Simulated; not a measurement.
# FH3O2Si2: inputs that go wrong

Aim: try 3 inputs for FH3O2Si2 as typed, read how each ends, and find what has to change.

Computed with an electronic-structure code, Gaussian basis. Level: the settings change from run to run.

## Step 1: The molecule

The geometry comes from an earlier relaxation with PBE0-D4 in a triple-zeta def2 set; it is a stationary point, not always the lowest conformer.

SMILES `O[Si]1(F)O[SiH2]1`, 8 atoms, charge 0, spin multiplicity 1.

Atoms are counted from 1 here; the program's logs count them from 0.

Bond lengths: O1–Si2 1.621 Å, O1–H6 0.959 Å, Si2–F3 1.591 Å, Si2–O4 1.650 Å, Si2–Si5 2.179 Å, O4–Si5 1.720 Å, Si5–H7 1.484 Å, Si5–H8 1.484 Å. Angles: Si2–O1–H6 118.0°, O1–Si2–F3 107.0°, O1–Si2–O4 115.1°, O1–Si2–Si5 128.0°, F3–Si2–O4 114.3°, F3–Si2–Si5 124.5°, O4–Si2–Si5 51.1°, Si2–O4–Si5 80.5°, Si2–Si5–O4 48.3°, Si2–Si5–H7 125.3°, Si2–Si5–H8 125.1°, O4–Si5–H7 114.1°, O4–Si5–H8 113.9°, H7–Si5–H8 109.5°.

Coordinates:

```
O    -1.8389    0.6607    0.5231
Si   -0.2831    0.2118    0.5913
F     0.1803    0.3664    2.1054
O     0.0507   -1.2613   -0.0737
Si    1.0482   -0.2711   -1.0643
H    -2.2255    1.0658    1.3020
H     2.4990   -0.5589   -0.9428
H     0.6615   -0.2706   -2.4967
```

## Step 2: Try 1

Input file in.yaml:

```yaml
crystal:
  periodic: [false, false, false]
  atoms:
    - {symbol: O, position_ang: [-1.838931, 0.660683, 0.523093]}
    - {symbol: Si, position_ang: [-0.283100, 0.211823, 0.591335]}
    - {symbol: F, position_ang: [0.180267, 0.366376, 2.105392]}
    - {symbol: O, position_ang: [0.050745, -1.261347, -0.073700]}
    - {symbol: Si, position_ang: [1.048168, -0.271101, -1.064311]}
    - {symbol: H, position_ang: [-2.225520, 1.065825, 1.301999]}
    - {symbol: H, position_ang: [2.498955, -0.558888, -0.942784]}
    - {symbol: H, position_ang: [0.661516, -0.270571, -2.496722]}
basis:
  gaussian: {orbitals: pcseg-2}
total_charge: 4
hamiltonian: {xc: {name: PBE0}}
output: {forces: true}
```

Launch:

```
$ dft run in.yaml --threads 2 --pin off --events-out ev --progress --plain --max-ram 4352MiB
```

Log (excerpt; [...] marks lines left out):

```text
Functional definition: PBE0
  name "PBE0"
  cite "Adamo & Barone, J. Chem. Phys. 110, 6158 (1999) doi:10.1063/1.478522"
  cite "Perdew, Burke & Ernzerhof, Phys. Rev. Lett. 77, 3865 (1996) doi:10.1103/PhysRevLett.77.3865"
  parent pbe
[...]
1209 factors; their error is unknown
[...]
mean field -22526.80935284 eV, -827.8449744971 hartree, gradient 2.6e-5 eV, S^2 0.000000; 2 other end points of the search recorded, 0 dependent functions left out
[...]
reference -22526.80937727 eV, -827.8449753948 hartree; 26, 26 occupied and 174, 174 virtual orbitals, 1209 factors
Total energy: -22526.80937727 eV, -827.8449753948 hartree
Atom 0 at    -1.838931     0.660683     0.523093 Å, force     0.351190    -0.609918    -3.019360 eV/Å
Atom 1 at    -0.283100     0.211823     0.591335 Å, force    -4.934548     0.305337    10.272982 eV/Å
Atom 2 at     0.180267     0.366376     2.105392 Å, force     0.469703     0.122417    -2.082399 eV/Å
Atom 3 at     0.050745    -1.261347    -0.073700 Å, force     1.988512     3.058433    -1.767522 eV/Å
Atom 4 at     1.048168    -0.271101    -1.064311 Å, force     1.788395    -4.492337    -2.505240 eV/Å
Atom 5 at    -2.225520     1.065825     1.301999 Å, force    -2.221962     1.536009     2.442697 eV/Å
Atom 6 at     2.498955    -0.558888    -0.942784 Å, force     3.612968    -0.476007     0.343420 eV/Å
Atom 7 at     0.661516    -0.270571    -2.496722 Å, force    -1.054259     0.556066    -3.684579 eV/Å
Dipole moment:     0.973511     0.345569    -1.945543 e Å
```

Wall time 11 s (2 threads of Arm Neoverse V1, shared host).

**Diagnosis.** The run converged, but a converged run isn't a right one. The charge is far from anything that the molecule holds. It asks for charge +4; the species has 0. Its energy belongs to another ion. Fix: type the charge that the molecule really has.

## Step 3: Try 2

Input file in.yaml:

```yaml
crystal:
  periodic: [true, true, true]
  atoms:
    - {symbol: O, position_ang: [-1.838931, 0.660683, 0.523093]}
    - {symbol: Si, position_ang: [-0.283100, 0.211823, 0.591335]}
    - {symbol: F, position_ang: [0.180267, 0.366376, 2.105392]}
    - {symbol: O, position_ang: [0.050745, -1.261347, -0.073700]}
    - {symbol: Si, position_ang: [1.048168, -0.271101, -1.064311]}
    - {symbol: H, position_ang: [-2.225520, 1.065825, 1.301999]}
    - {symbol: H, position_ang: [2.498955, -0.558888, -0.942784]}
    - {symbol: H, position_ang: [0.661516, -0.270571, -2.496722]}
basis:
  gaussian: {orbitals: aug-cc-pVTZ}
hamiltonian: {xc: {name: r2SCAN}}
```

The command is unchanged.

Log:

```text
Error: YAML parse error: error: line 2 column 3: crystal: missing field `lattice` (a structure is typed as `lattice` and `atoms`, a molecule's as `atoms` in Å alone, or read from a run's directory, `checkpoint`)
 --> <input>:2:3
  |
1 | crystal:
2 |   periodic: [true, true, true]
  |   ^ crystal: missing field `lattice` (a structure is typed as `lattice` and `atoms`, a molecule's as `atoms` in Å alone, or read from a run's directory, `checkpoint`)
3 |   atoms:
4 |     - {symbol: O, position_ang: [-1.838931, 0.660683, 0.523093]}
  |
```

It took 0.05 s on 2 threads of Arm Neoverse V1, shared host.

What is wrong: Refused before any calculation. The molecule is marked periodic without a cell. To mend it, set periodic to false, or give a lattice.

## Step 4: Try 3

Input file in.yaml:

```yaml
crystal:
  periodic: [false, false, false]
  atoms:
    - {symbol: O, position_ang: [-1.609064, 0.578098, 0.457707]}
    - {symbol: Si, position_ang: [-0.212325, 0.185345, 0.517418]}
    - {symbol: F, position_ang: [0.157734, 0.274782, 1.579044]}
    - {symbol: O, position_ang: [0.044402, -0.946010, -0.055275]}
    - {symbol: Si, position_ang: [0.917147, -0.237214, -0.798233]}
    - {symbol: H, position_ang: [-1.947330, 0.932597, 1.139249]}
    - {symbol: H, position_ang: [2.186586, -0.419166, -0.824936]}
    - {symbol: H, position_ang: [0.578826, -0.236749, -1.872542]}
basis:
  gaussian: {orbitals: def2-mTZVPP}
magnetization: {spin_polarized: true, initial_magnetization: 0}
hamiltonian: {xc: {name: r2SCAN}, dispersion: d4}
output: {forces: true}
```

Launched as before.

Log (excerpt; [...] marks lines left out):

```text
Functional definition: r2SCAN
  name "r2SCAN"
  cite "Furness, Kaplan, Ning, Perdew & Sun, J. Phys. Chem. Lett. 11, 8208 (2020) doi:10.1021/acs.jpclett.0c02405"
  cite "Furness, Kaplan, Ning, Perdew & Sun, J. Phys. Chem. Lett. 11, 9248 (2020) doi:10.1021/acs.jpclett.0c03077"
  parent r2scan
[...]
1116 factors; their error is unknown
[...]
mean field -22593.05545971 eV, -830.2794740213 hartree, gradient 1.2e-5 eV, S^2 0.000000; 0 other end points of the search recorded, 0 dependent functions left out
[...]
reference -22593.05547399 eV, -830.2794745460 hartree; 28, 28 occupied and 113, 113 virtual orbitals, 1116 factors
Total energy: -22593.09971351 eV, -830.2811003185 hartree
Atom 0 at    -1.609064     0.578098     0.457707 Å, force    -6.500395    -0.965997    -8.131914 eV/Å
Atom 1 at    -0.212325     0.185345     0.517418 Å, force   -27.583234    19.639790   -47.427511 eV/Å
Atom 2 at     0.157734     0.274782     1.579044 Å, force    24.838600     6.571987    72.250030 eV/Å
Atom 3 at     0.044402    -0.946010    -0.055275 Å, force    -8.306645   -38.906303    -0.827764 eV/Å
Atom 4 at     0.917147    -0.237214    -0.798233 Å, force    20.409042    10.494370    -8.725530 eV/Å
Atom 5 at    -1.947330     0.932597     1.139249 Å, force    -4.653514     4.347442     7.566540 eV/Å
Atom 6 at     2.186586    -0.419166    -0.824936 Å, force     5.923753    -1.270439     0.259078 eV/Å
Atom 7 at     0.578826    -0.236749    -1.872542 Å, force    -4.127606     0.089150   -14.962929 eV/Å
Dipole moment:    -0.114783     0.049300     0.429100 e Å
```

Run time: 9.5 s. Hardware: 2 threads of Arm Neoverse V1, shared host.

Diagnosis: The run converged, but a converged run isn't a right one. The geometry is squeezed well below its size. The shortest distance is 0.84 Å (O1–H6), against 0.96 Å in the relaxed molecule. Its coordinates are also moved off the relaxed structure. Its energy is no property of the relaxed molecule. To mend it, use the relaxed coordinates.

## Step 5: How the tries ended

```csv
try,level,ended,cause,time
1,PBE0/pcseg-2,converged,the charge is far from anything that the molecule holds,11 s
2,r2SCAN/aug-cc-pVTZ,refused,the molecule is marked periodic without a cell,0.05 s
3,r2SCAN/def2-mTZVPP,converged,the geometry is squeezed well below its size,9.5 s
```

In words: 2 converged, 1 refused. A refusal costs next to no computing time. The dangerous case is the input that converges on a wrong geometry, charge, spin, basis or grid: often only a look at the input shows it.
